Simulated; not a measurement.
# In2Sb: convergence and cost

This session on In2Sb sets out to sweep the SCF method.

Computed with an electronic-structure code (DFT PBEsol, scalar-relativistic, plane waves, PAW, unless a step's input says otherwise).

2 further runs of the same task are left out: 1 that didn't finish, 1 set aside as unsound or not needed. Runs told in other sessions of the task aren't counted.

## 1. The structure to begin with

Symmetry: P6_3/mmc, No. 194, hexagonal system. Conventional cell: a = 5.380 Å, b = 5.380 Å, c = 6.723 Å, α = 90.00°, β = 90.00°, γ = 120.00°. In (site symmetry -6m2) has 5 Sb at 3.11 to 3.36 Å and 6 In at 3.53 Å in its first shell of neighbours. In (site symmetry -3m) is surrounded by 8 In at 3.36 to 3.53 Å and 6 Sb at 3.53 Å. Sb (site symmetry -6m2) is surrounded by 11 In at 3.11 to 3.53 Å.

As a file:

```xyz
6
Lattice="5.3799 0.0000 0.0000 -2.6900 4.6591 0.0000 0.0000 0.0000 6.7226" Properties=species:S:1:pos:R:3 pbc="T T T"
In    2.6900    1.5530    1.6806
In    0.0000    3.1061    5.0419
In    0.0000    0.0000    3.3613
In    0.0000    0.0000    0.0000
Sb    2.6900    1.5530    5.0419
Sb    0.0000    3.1061    1.6806
```

Source of the structure: the Materials Project (structure only). It is taken as it stands there.

## 2. The base run, which the others are set against

Contents of input.yaml:

```yaml
crystal:
  lattice:
    - [5.3799042018, 0.0, 0.0]
    - [-2.6899521009, 4.6591337087, 0.0]
    - [0.0, 0.0, 6.722552]
  atoms:
    - { symbol: In, position: [0.66666667, 0.33333333, 0.25] }
    - { symbol: In, position: [0.33333333, 0.66666667, 0.75] }
    - { symbol: In, position: [0.0, 0.0, 0.5] }
    - { symbol: In, position: [0.0, 0.0, 0.0] }
    - { symbol: Sb, position: [0.66666667, 0.33333333, 0.75] }
    - { symbol: Sb, position: [0.33333333, 0.66666667, 0.25] }
basis:
  ecutwfc: 420
kpoints:
  mp_grid: { grid: [12, 12, 6] }
hamiltonian:
  xc: pbesol
scf:
  occupations: { method: gaussian, width: 0.1 }
output:
  forces: true
  stress: true
  eigenvalues: true
  populations: true
```

It was run beforehand and gave: -5819.6187 eV/atom at zero smearing, pressure -2.56 GPa, largest force 0.000 eV/Å, no gap on the mesh, in 7 SCF cycles and 83 s.

## 3. SCF method set to broyden

Contents of input.yaml:

```yaml
crystal:
  lattice:
    - [5.3799042018, 0.0, 0.0]
    - [-2.6899521009, 4.6591337087, 0.0]
    - [0.0, 0.0, 6.722552]
  atoms:
    - { symbol: In, position: [0.6666666667, 0.3333333333, 0.25] }
    - { symbol: In, position: [0.3333333333, 0.6666666667, 0.75] }
    - { symbol: In, position: [0.0, 0.0, 0.5] }
    - { symbol: In, position: [0.0, 0.0, 0.0] }
    - { symbol: Sb, position: [0.6666666667, 0.3333333333, 0.75] }
    - { symbol: Sb, position: [0.3333333333, 0.6666666667, 0.25] }
basis:
  ecutwfc: 420
kpoints:
  mp_grid: { grid: [12, 12, 6] }
hamiltonian:
  xc: pbesol
scf:
  occupations: { method: gaussian, width: 0.1 }
  mixing: { algorithm: broyden }
  max_iter: 120
  lower_state_search: "off"
  initial_density: { chi_scale: 0, normalization: atom }
output:
  forces: true
  stress: true
  eigenvalues: true
```

The run is started by

```
$ dft run input.yaml --threads 1 --pin off --max-ram 2560MiB --backend cpu --events-out ev --progress --plain --runs-dir out
```

Output:

```text
Warning: RAYON_NUM_THREADS=1 ignored (pool sized by the plan → 1); use --threads N
Engine: dft, x86_64-unknown-linux-gnu
Pseudopotentials: kind: paw
Pseudopotential: In, paw, valence charge 13, recommended cutoff 420 eV (normal), In.paw
Pseudopotential: Sb, paw, valence charge 15, recommended cutoff 420 eV (normal), Sb.paw
Functional definition: PBEsol
  exchange = pbesol_x
  correlation = pbesol_c
Crystal: 6 atoms, lattice volume = 168.505 Å³
Basis set: ecut = 420 eV, 3281 PW (Γ), exchange–correlation on 72×72×90 points (8 copies of the dense FFT grid, shifted against one another)
Bands: 50, of which v1, the nominal top of the filled ones, is band 41 counted from 1 (40 counted from 0)
Symmetry: 24 space group operations
Space group: P63/mmc (ITA 194), of the structure as read, at distance tolerance 5.5e-5 Å
k-points: 76 of 864
Non-local potential: In, projectors of the file, l = 0: 2, l = 1: 2, l = 2: 2, l = 3: 2
Non-local potential: Sb, projectors of the file, l = 0: 2, l = 1: 2, l = 2: 2, l = 3: 2
PAW form: soft (Blöchl's): semilocal exchange-correlation on the pseudo side does not see the compensation charge
PAW frozen core: In, regenerated for the run's functional, and the local potential with it (the file was generated under x = pbe(κ = 0.804, μ = 0.2195149727645171), c = pbe(β = 0.06672455060314922))
PAW frozen core: Sb, regenerated for the run's functional, and the local potential with it (the file was generated under x = pbe(κ = 0.804, μ = 0.2195149727645171), c = pbe(β = 0.06672455060314922))
PAW one-centre angular grid: In, 590 points (default); XC on 64 Gauss nodes
PAW one-centre angular grid: Sb, 590 points (default); XC on 64 Gauss nodes
Initial density: superposition of atomic densities (neutral atoms: chi_scale 0, normalization atom)
Initial wavefunctions: pseudopotential atomic-orbital guess
Functional: x = pbesol(κ = 0.804, μ = 0.12345679012345678), c = pbesol(β = 0.046)
SCF iter   1: F=—  HF=-34917.970570 eV  |F-HF|=—  |Δ(HF+E_count)|=         —  Δρ=1.40e-2  dr2=6.67e-1  ethr=3.10e-3  ⟨swp⟩=6.9  Hψ=16063  notcnv=0  defer=3
preconditioner: auto → Kerker (q_TF=auto, 2.420 Å⁻¹)  [metal: Δε(μ)=0.020 eV  Ē_g=13.114 eV  σ=0.100 eV  W_gap=0.11  n_scr=40 (ndim 8)  ℏωp=22.5 eV  f_vac=0.000  D(μ)=3.85/eV (n_scr^D=22)]
SCF iter   2: F=—  HF=-34917.796418 eV  |F-HF|=—  |Δ(HF+E_count)|=   1.74e-1  Δρ=8.89e-3  dr2=2.44e-1  ethr=8.13e-4  ⟨swp⟩=2.3  Hψ=5597  notcnv=0  defer=196  κ⁻¹=1.0e0(r=1)
SCF iter   3: F=—  HF=-34917.728006 eV  |F-HF|=—  |Δ(HF+E_count)|=   6.84e-2  Δρ=3.32e-3  dr2=1.55e-2  ethr=2.97e-4  ⟨swp⟩=2.1  Hψ=6446  notcnv=0  defer=196  κ⁻¹=2.2e-2(r=2)
SCF iter   4: F=—  HF=-34917.721861 eV  |F-HF|=—  |Δ(HF+E_count)|=   6.14e-3  Δρ=8.18e-4  dr2=1.14e-3  ethr=1.89e-5  ⟨swp⟩=2.0  Hψ=5951  notcnv=0  defer=196  κ⁻¹=1.7e-3(r=3)
SCF iter   5: F=—  HF=-34917.721921 eV  |F-HF|=—  |Δ(HF+E_count)|=   5.96e-5  Δρ=4.66e-4  dr2=4.14e-4  ethr=1.39e-6  ⟨swp⟩=1.3  Hψ=4160  notcnv=0  defer=196  κ⁻¹=4.7e-4(r=4)
SCF iter   6: F=—  HF=-34917.721914 eV  |F-HF|=—  |Δ(HF+E_count)|=   7.13e-6  Δρ=1.06e-4  dr2=1.15e-5  ethr=5.04e-7  ⟨swp⟩=2.0  Hψ=4431  notcnv=0  defer=196  κ⁻¹=3.0e-6(r=5)
SCF iter   7: F=—  HF=-34917.721932 eV  |F-HF|=—  |Δ(HF+E_count)|=   1.80e-5  Δρ=2.92e-5  dr2=1.30e-6  ethr=1.40e-8  ⟨swp⟩=2.9  Hψ=6649  notcnv=0  defer=196  κ⁻¹=4.4e-7(r=6)
SCF iter   8: F=—  HF=-34917.721932 eV  |F-HF|=—  |Δ(HF+E_count)|=   4.77e-7  Δρ=1.48e-5  dr2=3.51e-7  ethr=1.59e-9  ⟨swp⟩=2.0  Hψ=5986  notcnv=0  defer=196  κ⁻¹=9.5e-8(r=7)
SCF iter   9: F=-34917.721932 eV  HF=-34917.721932 eV  |F-HF|=8.60e-9  |Δ(HF+E_count)|=   4.17e-7  Δρ=4.17e-6  dr2=3.03e-8  ethr=1.22e-10  ⟨swp⟩=11.1  Hψ=18407  notcnv=0
SCF 1 converged in 9 iterations: F = -34917.721932 eV  dr2 = 3.03e-8
SCF converged after 9 iterations
Stability not checked: this state was not tested for a lower state beside it, because the mixer in use, unlike msr1, does not test its closes by its own steps (another_mixer; see scf.mixing.algorithm and scf.lower_state_search)
Free energy (F): -34917.721932 eV
Harris-Foulkes:  -34917.721932 eV  (|F-HF|=8.60e-9)
Internal energy: -34917.702698 eV  (E = F + TS)
E sigma→0 (E₀):  -34917.712315 eV
Entropy (-TS):   -0.019235 eV (-3.206 meV/atom)
Fermi energy:    9.692320 eV
--- Per-component energies (eV) ---
  E_band       = -457.625442
  E_kinetic    = 1376.988180
  E_local      = -7484.611057  (includes V_loc(G=0)·N_el)
  E_nonlocal   = 2197.496487
  E_hartree    = 3112.529251
  E_xc         = -1130.058032
  E_vxc        = -593.206533  (∫ρ·V_xc dr)
  E_paw        = -25323.061644  (= ΣΔE_a)
  E_vpaw       = -2179.362349  (= ΣTr[D̂ρ^β])
  E_aug_tail   = 0.000098  (compensation charges beyond the density's cutoff)
  E_ewald      = -7668.593304
  E_core_change = 1.607324  (= ΣΔE_core)
  E_smearing   = -0.019235  (= −TS)
  E_closure    = -0.000000  (closes the sum)
  Σ components = -34917.721932   (vs F -34917.721932, Δ=0.00e0)
--- Forces (eV/Å), atoms counted from 1 ---
  atom   1  In    -0.00000000     0.00000000     0.00000000
  atom   2  In     0.00000000    -0.00000000     0.00000000
  atom   3  In     0.00000000    -0.00000000    -0.00000000
  atom   4  In     0.00000000    -0.00000000     0.00000000
  atom   5  Sb    -0.00000000     0.00000000     0.00000000
  atom   6  Sb     0.00000000    -0.00000000     0.00000000
  max |Σ_I F_I| component: 9.25e-18 eV/Å
--- Stress (GPa, compression-positive) ---
       -2.082056       0.000000       0.000000
       -0.000000      -2.082056       0.000000
        0.000000       0.000000      -3.504557
  P = ⅓ Tr σ = -2.5562 GPa (-25.562 kbar)
--- Band table (eV; the first three rows and the last of 76) ---
  k-point 0: bands = ["-19.1524", "-19.1524", "-19.1523", "-19.1523", "-19.1080", "-19.1080", "-19.1060", "-19.1060", "-19.0969", "-19.0963", "-4.9505", "-4.9500", "-4.9500", "-4.9048", "-4.9048", "-4.8574", "-4.8322", "-4.8322", "-4.7918", "-4.7918", "-4.7875", "-4.7834", "-4.7834", "-4.7314", "-4.7314", "-4.7188", "-4.7188", "-4.6553", "-4.6553", "-4.6455", "-1.1346", "0.7308", "4.1639", "5.2497", "5.4974", "7.2922", "7.2922", "7.9138", "7.9138", "8.1452", "9.1778", "9.3715", "9.3715", "9.7862", "10.2808", "11.8275", "11.8275", "12.0666", "12.0666", "13.1699"]
  k-point 1: bands = ["-19.1524", "-19.1524", "-19.1523", "-19.1523", "-19.1079", "-19.1079", "-19.1061", "-19.1061", "-19.0968", "-19.0963", "-4.9427", "-4.9427", "-4.9325", "-4.9015", "-4.9015", "-4.8538", "-4.8395", "-4.8395", "-4.8163", "-4.8163", "-4.7891", "-4.7621", "-4.7621", "-4.7320", "-4.7320", "-4.7151", "-4.7151", "-4.6643", "-4.6591", "-4.6591", "-1.0536", "0.5184", "4.2675", "5.2022", "5.8371", "7.3613", "7.3613", "7.7624", "7.9527", "7.9527", "9.0208", "9.2765", "9.2765", "9.7739", "10.9031", "10.9031", "11.3017", "12.2448", "13.1535", "13.1535"]
  k-point 2: bands = ["-19.1523", "-19.1523", "-19.1523", "-19.1523", "-19.1075", "-19.1075", "-19.1065", "-19.1065", "-19.0966", "-19.0964", "-4.9228", "-4.9228", "-4.8933", "-4.8933", "-4.8863", "-4.8575", "-4.8575", "-4.8458", "-4.8430", "-4.8430", "-4.7910", "-4.7459", "-4.7459", "-4.7341", "-4.7341", "-4.7141", "-4.7029", "-4.7029", "-4.6696", "-4.6696", "-0.8139", "0.0529", "4.4945", "5.0384", "6.6982", "7.4362", "7.5534", "7.5534", "7.9739", "7.9739", "8.3935", "9.1910", "9.1910", "9.8315", "10.0585", "10.0585", "11.8128", "12.7148", "14.4876", "14.4876"]
  k-point 75: bands = ["-19.1524", "-19.1524", "-19.1524", "-19.1524", "-19.1071", "-19.1071", "-19.1071", "-19.1071", "-19.0962", "-19.0962", "-4.9003", "-4.9003", "-4.8705", "-4.8705", "-4.8350", "-4.8350", "-4.8193", "-4.8193", "-4.8189", "-4.8189", "-4.7905", "-4.7905", "-4.7578", "-4.7578", "-4.7501", "-4.7501", "-4.7258", "-4.7258", "-4.7174", "-4.7174", "0.4982", "0.4982", "3.3908", "3.3908", "3.6003", "3.6003", "9.1639", "9.1639", "9.2451", "9.2451", "9.8116", "9.8116", "10.5101", "10.5101", "11.4595", "11.4595", "12.0327", "12.0327", "14.9189", "14.9189"]
```

Run time: 72 s. Hardware: 1 thread of Intel Xeon at 2.50GHz (Skylake/Cascade Lake), shared host; peak memory 0.7 GiB.

Result: -5819.6187 eV/atom at zero smearing, pressure -2.56 GPa and no gap on the mesh.

## 4. SCF method set to msr1

input.yaml: that of step 3 with these lines changed.

```diff
@@ -20,3 +20,3 @@
   occupations: { method: gaussian, width: 0.1 }
-  mixing: { algorithm: broyden }
+  mixing: { algorithm: msr1 }
   max_iter: 120
```

The run is started by

```
$ dft run input.yaml --threads 1 --pin off --max-ram 2560MiB --backend cpu --events-out ev --progress --plain --runs-dir out
```

Output:

```text
Warning: RAYON_NUM_THREADS=1 ignored (pool sized by the plan → 1); use --threads N
[... 7 set-up lines as earlier in the session ...]
Crystal: 6 atoms, lattice volume = 168.505 Å³
Basis set: ecut = 420 eV, 3281 PW (Γ), exchange–correlation on 72×72×90 points (8 copies of the dense FFT grid, shifted against one another)
Bands: 50, of which v1, the nominal top of the filled ones, is band 41 counted from 1 (40 counted from 0)
[... 2 set-up lines as earlier in the session ...]
k-points: 76 of 864
[... 10 set-up lines as earlier in the session ...]
SCF iter   1: F=—  HF=-34917.970571 eV  |F-HF|=—  |Δ(HF+E_count)|=         —  Δρ=1.40e-2  dr2=6.67e-1  ethr=3.10e-3  ⟨swp⟩=6.9  Hψ=16063  notcnv=0  defer=3
preconditioner: auto → Kerker (q_TF=auto, 2.420 Å⁻¹)  [metal: Δε(μ)=0.020 eV  Ē_g=13.114 eV  σ=0.100 eV  W_gap=0.11  n_scr=40 (ndim 8)  ℏωp=22.5 eV  f_vac=0.000  D(μ)=3.85/eV (n_scr^D=22)]
SCF iter   2: F=—  HF=-34917.796417 eV  |F-HF|=—  |Δ(HF+E_count)|=   1.74e-1  Δρ=8.89e-3  dr2=2.44e-1  ethr=8.13e-4  ⟨swp⟩=2.3  Hψ=5597  notcnv=0  defer=196
SCF iter   3: F=—  HF=-34917.725529 eV  |F-HF|=—  |Δ(HF+E_count)|=   7.09e-2  Δρ=2.27e-3  dr2=1.37e-2  ethr=2.97e-4  ⟨swp⟩=3.0  Hψ=6440  notcnv=0  defer=196
SCF iter   4: F=—  HF=-34917.722012 eV  |F-HF|=—  |Δ(HF+E_count)|=   3.52e-3  Δρ=5.35e-4  dr2=6.39e-4  ethr=1.66e-5  ⟨swp⟩=2.0  Hψ=4254  notcnv=0  defer=196
SCF iter   5: F=—  HF=-34917.721947 eV  |F-HF|=—  |Δ(HF+E_count)|=   6.49e-5  Δρ=1.91e-4  dr2=7.42e-5  ethr=7.79e-7  ⟨swp⟩=2.0  Hψ=6731  notcnv=0  defer=196
SCF iter   6: F=—  HF=-34917.721933 eV  |F-HF|=—  |Δ(HF+E_count)|=   1.41e-5  Δρ=5.30e-5  dr2=5.29e-6  ethr=9.05e-8  ⟨swp⟩=2.0  Hψ=6899  notcnv=0  defer=196
SCF iter   7: F=—  HF=-34917.721932 eV  |F-HF|=—  |Δ(HF+E_count)|=   1.31e-7  Δρ=1.14e-5  dr2=2.93e-7  ethr=6.45e-9  ⟨swp⟩=2.0  Hψ=5934  notcnv=0  defer=196
SCF iter   8: F=-34917.721932 eV  HF=-34917.721932 eV  |F-HF|=1.34e-8  |Δ(HF+E_count)|=   2.26e-8  Δρ=2.95e-6  dr2=2.52e-8  ethr=1.22e-10  ⟨swp⟩=10.8  Hψ=17378  notcnv=0
SCF 1 converged in 8 iterations: F = -34917.721932 eV  dr2 = 2.52e-8
SCF converged after 8 iterations
Free energy (F): -34917.721932 eV
Harris-Foulkes:  -34917.721932 eV  (|F-HF|=1.34e-8)
Internal energy: -34917.702698 eV  (E = F + TS)
E sigma→0 (E₀):  -34917.712315 eV
Entropy (-TS):   -0.019235 eV (-3.206 meV/atom)
Fermi energy:    9.692309 eV
--- Per-component energies (eV) ---
  E_band       = -457.636060
  E_kinetic    = 1376.987213
  E_local      = -7484.621833  (includes V_loc(G=0)·N_el)
  E_nonlocal   = 2197.502216
  E_hartree    = 3112.537681
  E_xc         = -1130.057394
  E_vxc        = -593.205677  (∫ρ·V_xc dr)
  E_paw        = -25323.064697  (= ΣΔE_a)
  E_vpaw       = -2179.366668  (= ΣTr[D̂ρ^β])
  E_aug_tail   = 0.000098  (compensation charges beyond the density's cutoff)
  E_ewald      = -7668.593304
  E_core_change = 1.607324  (= ΣΔE_core)
  E_smearing   = -0.019235  (= −TS)
  E_closure    = 0.000000  (closes the sum)
  Σ components = -34917.721932   (vs F -34917.721932, Δ=0.00e0)
--- Forces (eV/Å), atoms counted from 1 ---
  atom   1  In    -0.00000000     0.00000000     0.00000000
  atom   2  In     0.00000000    -0.00000000     0.00000000
  atom   3  In     0.00000000     0.00000000     0.00000000
  atom   4  In     0.00000000    -0.00000000     0.00000000
  atom   5  Sb     0.00000000     0.00000000     0.00000000
  atom   6  Sb     0.00000000    -0.00000000     0.00000000
  max |Σ_I F_I| component: 4.63e-18 eV/Å
--- Stress (GPa, compression-positive) ---
       -2.082056       0.000000       0.000000
        0.000000      -2.082056       0.000000
        0.000000       0.000000      -3.504574
  P = ⅓ Tr σ = -2.5562 GPa (-25.562 kbar)
--- Band table (eV; the first three rows and the last of 76) ---
  k-point 0: bands = ["-19.1525", "-19.1525", "-19.1524", "-19.1524", "-19.1082", "-19.1082", "-19.1061", "-19.1061", "-19.0970", "-19.0965", "-4.9507", "-4.9502", "-4.9502", "-4.9050", "-4.9050", "-4.8576", "-4.8324", "-4.8324", "-4.7920", "-4.7920", "-4.7877", "-4.7836", "-4.7836", "-4.7316", "-4.7316", "-4.7190", "-4.7190", "-4.6555", "-4.6555", "-4.6457", "-1.1346", "0.7308", "4.1639", "5.2497", "5.4975", "7.2922", "7.2922", "7.9138", "7.9138", "8.1452", "9.1778", "9.3715", "9.3715", "9.7861", "10.2808", "11.8275", "11.8275", "12.0666", "12.0666", "13.1699"]
  k-point 1: bands = ["-19.1525", "-19.1525", "-19.1524", "-19.1524", "-19.1080", "-19.1080", "-19.1063", "-19.1063", "-19.0969", "-19.0965", "-4.9428", "-4.9428", "-4.9326", "-4.9017", "-4.9017", "-4.8540", "-4.8396", "-4.8396", "-4.8165", "-4.8165", "-4.7893", "-4.7623", "-4.7623", "-4.7322", "-4.7322", "-4.7153", "-4.7153", "-4.6645", "-4.6592", "-4.6592", "-1.0536", "0.5184", "4.2675", "5.2022", "5.8371", "7.3613", "7.3613", "7.7624", "7.9527", "7.9527", "9.0208", "9.2765", "9.2765", "9.7739", "10.9031", "10.9031", "11.3017", "12.2448", "13.1535", "13.1535"]
  k-point 2: bands = ["-19.1525", "-19.1525", "-19.1524", "-19.1524", "-19.1076", "-19.1076", "-19.1066", "-19.1066", "-19.0968", "-19.0965", "-4.9230", "-4.9230", "-4.8935", "-4.8935", "-4.8865", "-4.8577", "-4.8577", "-4.8460", "-4.8432", "-4.8432", "-4.7912", "-4.7461", "-4.7461", "-4.7343", "-4.7343", "-4.7143", "-4.7031", "-4.7031", "-4.6698", "-4.6698", "-0.8139", "0.0529", "4.4945", "5.0383", "6.6982", "7.4362", "7.5534", "7.5534", "7.9739", "7.9739", "8.3935", "9.1910", "9.1910", "9.8314", "10.0585", "10.0585", "11.8128", "12.7147", "14.4876", "14.4876"]
  k-point 75: bands = ["-19.1526", "-19.1526", "-19.1525", "-19.1525", "-19.1072", "-19.1072", "-19.1072", "-19.1072", "-19.0963", "-19.0963", "-4.9005", "-4.9005", "-4.8706", "-4.8706", "-4.8352", "-4.8352", "-4.8195", "-4.8195", "-4.8191", "-4.8191", "-4.7907", "-4.7907", "-4.7580", "-4.7580", "-4.7503", "-4.7503", "-4.7260", "-4.7260", "-4.7176", "-4.7176", "0.4981", "0.4981", "3.3908", "3.3908", "3.6003", "3.6003", "9.1639", "9.1639", "9.2451", "9.2451", "9.8116", "9.8116", "10.5101", "10.5101", "11.4595", "11.4595", "12.0327", "12.0327", "14.9189", "14.9189"]
```

Run time: 74 s. Hardware: 1 thread of Intel Xeon at 2.50GHz (Skylake/Cascade Lake), shared host; peak memory 0.7 GiB.

Read-out: -5819.6187 eV/atom at zero smearing, pressure -2.56 GPa and no gap on the mesh.

[end of part 1 of 2]
